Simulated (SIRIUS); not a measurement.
Runs of SIRIUS 7.12.0 on Si. The structure is hexagonal, space group P6_3/mmc (No. 194). The conventional cell has a = 3.831 Å, b = 3.831 Å, c = 6.333 Å, α = 90.00°, β = 90.00°, γ = 120.00°. Si (site symmetry 3m) is surrounded by 4 Si at 2.35 to 2.37 Å. This isn't the form of Si at room conditions, which is diamond.

```tsv
task	level	cutoff (eV)	muffin tin radii	basis cutoff (gk_cutoff)	smallest sphere radius times basis cutoff	reference energy of the basis	start of the SCF	gap on the mesh (eV)	V0 of scaled cells (Å³/atom)	B0 (GPa)	largest force (eV/Å)
equation of state	LDA	180	Si 2.14 bohr	3.64 1/bohr	7.79	-	-	-	19.67	(b)	-
equation of state	PBEsol	180	Si 2.14 bohr	3.64 1/bohr	7.79	-	-	-	(a)	94	-
band structure	LDA	174	Si 2.18 bohr	3.58 1/bohr	7.8	0.21 Ha	LDA density	0.32	-	-	0.02
band structure	PBEsol	174	Si 2.18 bohr	3.58 1/bohr	7.8	0.21 Ha	LDA density	0.31	-	-	0.01
single point	PBEsol	180	Si 2.14 bohr	3.64 1/bohr	7.79	0.21 Ha	LDA density	0.31	-	-	0.01
```

Alike in all rows: potentials or basis all-electron FP-LAPW, apw+lo standard; no spin polarisation; cell as given; k mesh 8 × 8 × 4; smearing fermi-dirac 0.05 eV.

Task: Estimate the missing entries.

Result: (a) 20.02; (b) 96.

Caveats: the cell was scaled at fixed shape and fractional positions, which overstates the stiffness of a crystal with free parameters, most of all of layers and chains (some runs).

A k mesh can miss the band edges.

Not every run made on this cell is shown here.

Wall time of the runs with 4 atoms in the input: PBEsol single point, 1.7 min; LDA band structure, 2.6 min; PBEsol band structure, 2.6 min; PBEsol equation of state, 8.4 min; LDA equation of state, 18 min. They ran on one thread of various Arm Neoverse and Intel Xeon processors. Each time covers all that its run computed. The hosts were shared, so the times are rough.
